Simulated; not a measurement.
# Ru: single points about a listed cell

A set of self-consistent runs on Ru under random distortions, swapped elements, distortions that keep the symmetry, other functionals, to map its energy surface near the listed cell.

Computed with an electronic-structure code (DFT PBE, scalar-relativistic, plane waves, PAW, unless a step's input says otherwise).

1 further run of the same task is left out (set aside as unsound or not needed).

## (1) The structure to begin with

Symmetry: P6_3/mmc, No. 194, hexagonal system. The conventional cell has a = 2.706 Å, b = 2.706 Å, c = 4.282 Å, α = 90.00°, β = 90.00°, γ = 120.00°. Ru (site symmetry -6m2) has 12 Ru at 2.65 to 2.71 Å as nearest neighbours.

Structure file:

```
Ru
1.0
     2.70580    0.00000    0.00000
    -1.35290    2.34329    0.00000
     0.00000    0.00000    4.28190
Ru
2
Direct
  0.33333 0.66667 0.25000
  0.66667 0.33333 0.75000
```

The structure comes from the Crystallography Open Database.

## (2) Functional and cell changed: LDA

The change: strain xx, yy, zz, yz, xz, xy = -2.7, -2.7, -5.7, +0.0, +0.0, +0.0 %.

Input file input.yaml:

```yaml
crystal:
  lattice:
    - [2.633419202, 0.0, 0.0]
    - [-1.316709601, 2.2806079278, 0.0]
    - [0.0, 0.0, 4.038902175]
  atoms:
    - { symbol: Ru, position: [0.3333333333, 0.6666666667, 0.25] }
    - { symbol: Ru, position: [0.6666666667, 0.3333333333, 0.75] }
basis:
  ecutwfc: 420
kpoints:
  mp_grid: { grid: [18, 18, 10] }
hamiltonian:
  xc: lda
scf:
  occupations: { method: gaussian, width: 0.1 }
output:
  forces: true
  stress: true
  eigenvalues: true
```

Launch:

```bash
> dft run input.yaml --threads 1 --pin off --max-ram 1331MiB --backend cpu --events-out ev --progress --plain --runs-dir out
```

Output, cut to the lines that bear on the results:

```text
Warning: RAYON_NUM_THREADS=1 ignored (pool sized by the plan → 1); use --threads N
[...]
Pseudopotentials: kind: paw
Pseudopotential: Ru, paw, valence charge 16, recommended cutoff 420 eV (normal), Ru.paw
Functional definition: SPW92
[...]
Crystal: 2 atoms, lattice volume = 24.257 Å³
Basis set: ecut = 420 eV, 487 PW (Γ)
Bands: 20, of which v1, the nominal top of the filled ones, is band 16 counted from 1 (15 counted from 0)
Symmetry: 24 space group operations
Space group: P63/mmc (ITA 194), of the structure as read, at distance tolerance 2.9e-5 Å
k-points: 222 of 3240
[...]
SCF iter   1: F=—  HF=-11516.376238 eV  |F-HF|=—  |Δ(HF+E_count)|=         —  Δρ=1.12e-2  dr2=1.46e-2  ethr=1.77e-3  ⟨swp⟩=5.0  Hψ=17371  notcnv=0
[...]
SCF iter   6: F=-11516.373564 eV  HF=-11516.373564 eV  |F-HF|=4.38e-10  |Δ(HF+E_count)|=   2.48e-9  Δρ=2.58e-6  dr2=7.01e-10  ethr=3.00e-11  ⟨swp⟩=2.4  Hψ=14435  notcnv=0
[...]
SCF converged after 6 iterations
Free energy (F): -11516.373564 eV
[...]
E sigma→0 (E₀):  -11516.370086 eV
Entropy (-TS):   -0.006955 eV (-3.478 meV/atom)
Fermi energy:    26.645240 eV
[...]
--- Forces (eV/Å), atoms counted from 1 ---
  atom   1  Ru     0.00000000     0.00000000    -0.00000000
  atom   2  Ru    -0.00000000    -0.00000000     0.00000000
[...]
--- Stress (GPa, compression-positive) ---
       27.314622       0.000000       0.000000
        0.000000      27.314622       0.000000
        0.000000       0.000000      48.491685
  P = ⅓ Tr σ = 34.3736 GPa (343.736 kbar)
--- Band table (eV; the first three rows and the last of 222) ---
  k-point 0: bands = ["-46.6218", "-46.2529", "-17.4639", "-16.1015", "-16.1015", "-15.8185", "-15.8185", "-15.7014", "17.9510", "19.4058", "23.4984", "23.4984", "24.1094", "24.4129", "24.4129", "24.7134", "24.7134", "28.0416", "28.0416", "28.5182"]
[...]
```

It took 5.1 s on 1 thread of an Arm CPU, shared host; peak memory 0.34 GiB.

## (3) Substitution of an element, cell strained: Ru → Mo, first probe

The change: Mo takes all sites of Ru, and lengths are scaled by 1.033 as a first guess of the size; strain xx, yy, zz, yz, xz, xy = -0.7, -0.7, -0.7, +0.0, +0.0, +0.0 %.

Input file input.yaml:

```yaml
crystal:
  lattice:
    - [2.7749981877, 0.0, 0.0]
    - [-1.3874990938, 2.403218926, 0.0]
    - [0.0, 0.0, 4.3914064837]
  atoms:
    - { symbol: Mo, position: [0.3333333333, 0.6666666667, 0.25] }
    - { symbol: Mo, position: [0.6666666667, 0.3333333333, 0.75] }
basis:
  ecutwfc: 420
kpoints:
  mp_grid: { grid: [9, 9, 4] }
hamiltonian:
  xc: pbe
scf:
  occupations: { method: gaussian, width: 0.1 }
output:
  forces: true
  stress: true
  eigenvalues: true
```

Launch:

```bash
> dft run input.yaml --threads 1 --pin off --max-ram 1331MiB --backend cpu --events-out ev --progress --plain --runs-dir out
```

Output, cut to the lines that bear on the results:

```text
[...]
SCF converged after 6 iterations
Free energy (F): -9910.891270 eV
[...]
E sigma→0 (E₀):  -9910.882486 eV
Entropy (-TS):   -0.017569 eV (-8.785 meV/atom)
Fermi energy:    22.324414 eV
[...]
--- Forces (eV/Å), atoms counted from 1 ---
  atom   1  Mo     0.00000000    -0.00000000     0.00000000
  atom   2  Mo    -0.00000000     0.00000000     0.00000000
[...]
--- Stress (GPa, compression-positive) ---
       23.927406       0.000000       0.000000
       -0.000000      23.927406       0.000000
        0.000000       0.000000      27.170206
  P = ⅓ Tr σ = 25.0083 GPa (250.083 kbar)
--- Band table (eV; the first three rows and the last of 36) ---
  k-point 0: bands = ["-38.3467", "-37.9829", "-13.2330", "-11.7607", "-11.7607", "-11.4997", "-11.4997", "-11.3906", "15.3448", "17.1878", "21.4613", "21.4613", "21.7623", "22.3463", "22.3463", "23.0471", "23.0471", "24.5999"]
[...]
```

Run time: 1.2 s. Hardware: 1 thread of an Arm CPU, shared host; peak memory 0.27 GiB.

## (4) Substitution of an element, cell strained: Ru → Mo

input.yaml: that of step 3 with these lines changed.

```diff
@@ -11,3 +11,3 @@
 kpoints:
-  mp_grid: { grid: [9, 9, 4] }
+  mp_grid: { grid: [18, 18, 10] }
 hamiltonian:
@@ -20 +20,5 @@
   eigenvalues: true
+  write_density: true
+  write_potential: true
+  elf: true
+  volumetric_format: npy
```

Launch:

```bash
> dft run input.yaml --threads 1 --pin off --max-ram 1331MiB --backend cpu --events-out ev --progress --plain --runs-dir out
```

Output, cut to the lines that bear on the results:

```text
Warning: RAYON_NUM_THREADS=1 ignored (pool sized by the plan → 1); use --threads N
[...]
Pseudopotentials: kind: paw
Pseudopotential: Mo, paw, valence charge 14, recommended cutoff 420 eV (normal), Mo.paw
Functional definition: PBE
[...]
Crystal: 2 atoms, lattice volume = 29.286 Å³
Basis set: ecut = 420 eV, 579 PW (Γ), exchange–correlation on 40×40×60 points (8 copies of the dense FFT grid, shifted against one another)
Bands: 18, of which v1, the nominal top of the filled ones, is band 14 counted from 1 (13 counted from 0)
Symmetry: 24 space group operations
Space group: P63/mmc (ITA 194), of the structure as read, at distance tolerance 3.1e-5 Å
k-points: 222 of 3240
[...]
SCF iter   1: F=—  HF=-9910.915563 eV  |F-HF|=—  |Δ(HF+E_count)|=         —  Δρ=9.64e-3  dr2=1.99e-2  ethr=1.77e-3  ⟨swp⟩=5.2  Hψ=17773  notcnv=0
[...]
SCF iter   6: F=-9910.910245 eV  HF=-9910.910245 eV  |F-HF|=3.60e-10  |Δ(HF+E_count)|=   2.56e-8  Δρ=3.22e-6  dr2=1.56e-9  ethr=7.27e-11  ⟨swp⟩=5.1  Hψ=21882  notcnv=0
[...]
SCF converged after 6 iterations
Free energy (F): -9910.910245 eV
[...]
E sigma→0 (E₀):  -9910.904049 eV
Entropy (-TS):   -0.012392 eV (-6.196 meV/atom)
Fermi energy:    22.369941 eV
[...]
--- Forces (eV/Å), atoms counted from 1 ---
  atom   1  Mo    -0.00000000    -0.00000000     0.00000000
  atom   2  Mo     0.00000000     0.00000000     0.00000000
[...]
--- Stress (GPa, compression-positive) ---
       24.821847      -0.000000       0.000000
       -0.000000      24.821847       0.000000
        0.000000       0.000000      24.315028
  P = ⅓ Tr σ = 24.6529 GPa (246.529 kbar)
--- Band table (eV; the first three rows and the last of 222) ---
  k-point 0: bands = ["-38.3459", "-37.9822", "-13.2284", "-11.7619", "-11.7619", "-11.5010", "-11.5010", "-11.3857", "15.3448", "17.1902", "21.4599", "21.4599", "21.7651", "22.3451", "22.3451", "23.0486", "23.0486", "24.6002"]
[...]
```

Run time: 8.4 s. Hardware: 1 thread of an Arm CPU, shared host; peak memory 0.35 GiB.

Density in a lattice plane of the grid's cell (edges 2.77 and 4.39 Å, at 0.333 of the third edge), which holds Mo.

Ten even steps from ' ' (0.29 e/Å³) to '@' (6.54 e/Å³):
```
                  ........      
              ..::--====--::..  
            ..::==**##%%##++--..
            ..==##@@@@@@@@##++::
            ::==##@@@@@@@@%%++::
            ..==##@@@@@@@@##++::
            ..::==**##%%##++--..
              ..::--====--::..  
                  ........      
                                
                                
                                
    ....                        
  ..........                    
  ..::::....                    
  ..........                    
    ....                        
                                
                                
                                
```
Columns run along the first of these edges and rows up along the second, over one cell in 16 and 20 even steps from the bottom left corner. Atoms in the plane (fractional): Mo at (0.67, 0.75).

ELF in the same plane.

Ten even steps from ' ' (0.21) to '@' (0.73):
```
  ..::::::..    ..::----::..    
  ..::::..    ::++##%%%%##**--..
    ....    ::**@@@@@@@@@@@@##==
..  ....  ..==%%@@%%****##@@@@**
::        ..++@@@@##==--**%%@@##
..  ....  ..==%%@@%%****##@@@@**
    ....    ::**@@@@@@@@@@@@##==
  ..::::..    ::++##%%%%##**--..
  ..::::::..    ..::----::..    
................              ..
            ..::::::::::::::::..
              ..::--======--::  
  ..::::::..    ..--====--::..  
..--==++==::..  ..::------..    
::==++++++--..    ::----::..    
..--==++==::..  ..::------..    
  ..::::::..    ..--====--::..  
              ..::--======--::  
            ..::::::::::::::::..
................              ..
```
Columns run along the first of these edges and rows up along the second, over one cell in 16 and 20 even steps from the bottom left corner. Atoms in the plane (fractional): Mo at (0.67, 0.75).

Both are smooth fields of the valence electrons: close to the nuclei they are not physical.

Maxima of ELF outside the ion cores: 0.46 between the atoms, 1.6 Å from Mo.

## (5) Changed: mixing.algorithm anderson, mixing.beta 0.1, mixing.ndim 8, accuracy medium, ecutwfc left out

Input file input.yaml:

```yaml
crystal:
  lattice:
    - [2.7749981877, 0.0, 0.0]
    - [-1.3874990938, 2.403218926, 0.0]
    - [0.0, 0.0, 4.3914064837]
  atoms:
    - { symbol: Mo, position: [0.3333333333, 0.6666666667, 0.25] }
    - { symbol: Mo, position: [0.6666666667, 0.3333333333, 0.75] }
kpoints:
  mp_grid: { grid: [18, 18, 10] }
hamiltonian:
  xc: pbe
scf:
  occupations: { method: gaussian, width: 0.1 }
  mixing: { algorithm: anderson, beta: 0.1, ndim: 8 }
output:
  forces: true
  eigenvalues: true
  stress: true
accuracy: medium
```

Launch:

```bash
> dft run input.yaml --threads 1 --pin off --max-ram 1331MiB --backend cpu --events-out ev --progress --plain --runs-dir out
```

Output, cut to the lines that bear on the results:

```text
Warning: RAYON_NUM_THREADS=1 ignored (pool sized by the plan → 1); use --threads N
[...]
Pseudopotentials: kind: paw
Pseudopotential: Mo, paw, valence charge 14, recommended cutoff 420 eV (normal), Mo.paw
Functional definition: PBE
[...]
Crystal: 2 atoms, lattice volume = 29.286 Å³
Basis set: ecut = 420 eV, 579 PW (Γ), exchange–correlation on 40×40×60 points (8 copies of the dense FFT grid, shifted against one another)
Bands: 18, of which v1, the nominal top of the filled ones, is band 14 counted from 1 (13 counted from 0)
Symmetry: 24 space group operations
Space group: P63/mmc (ITA 194), of the structure as read, at distance tolerance 3.1e-5 Å
k-points: 222 of 3240
[...]
SCF iter   1: F=—  HF=-9910.915563 eV  |F-HF|=—  |Δ(HF+E_count)|=         —  Δρ=9.64e-3  dr2=1.99e-2  ethr=1.77e-3  ⟨swp⟩=5.2  Hψ=17773  notcnv=0
[...]
SCF converged after 9 iterations
Stability not checked: this state was not tested for a lower state beside it, because the mixer in use, unlike msr1, does not test its closes by its own steps (another_mixer; see scf.mixing.algorithm and scf.lower_state_search)
Free energy (F): -9910.910245 eV
[...]
E sigma→0 (E₀):  -9910.904049 eV
Entropy (-TS):   -0.012392 eV (-6.196 meV/atom)
Fermi energy:    22.369925 eV
[...]
--- Forces (eV/Å), atoms counted from 1 ---
  atom   1  Mo     0.00000000    -0.00000000     0.00000000
  atom   2  Mo     0.00000000     0.00000000     0.00000000
[...]
--- Stress (GPa, compression-positive) ---
       24.821556      -0.000000       0.000000
        0.000000      24.821556       0.000000
        0.000000       0.000000      24.314646
  P = ⅓ Tr σ = 24.6526 GPa (246.526 kbar)
--- Band table (eV; the first three rows and the last of 222) ---
  k-point 0: bands = ["-38.3460", "-37.9823", "-13.2285", "-11.7620", "-11.7620", "-11.5010", "-11.5010", "-11.3857", "15.3448", "17.1902", "21.4599", "21.4599", "21.7650", "22.3451", "22.3451", "23.0486", "23.0486", "24.6002"]
[...]
```

Wall time 7.6 s (1 thread of an Arm CPU, shared host); peak memory 0.36 GiB.

| run | ending | energy change | pressure (GPa) | gap (eV) | force (eV/Å) | cycles | time |
| --- | --- | --- | --- | --- | --- | --- | --- |
| step 4 | converged | 0 | 24.7 | 0.00 | 0.00 | 6 | 8.4 s |
| variant | converged | 0.0 meV/atom | 24.7 | 0.00 | 0.00 | 9 | 7.6 s |

The changed mixing doesn't alter the result here (within 0.5 meV/atom).

(Part 1 of 2 ends here.)
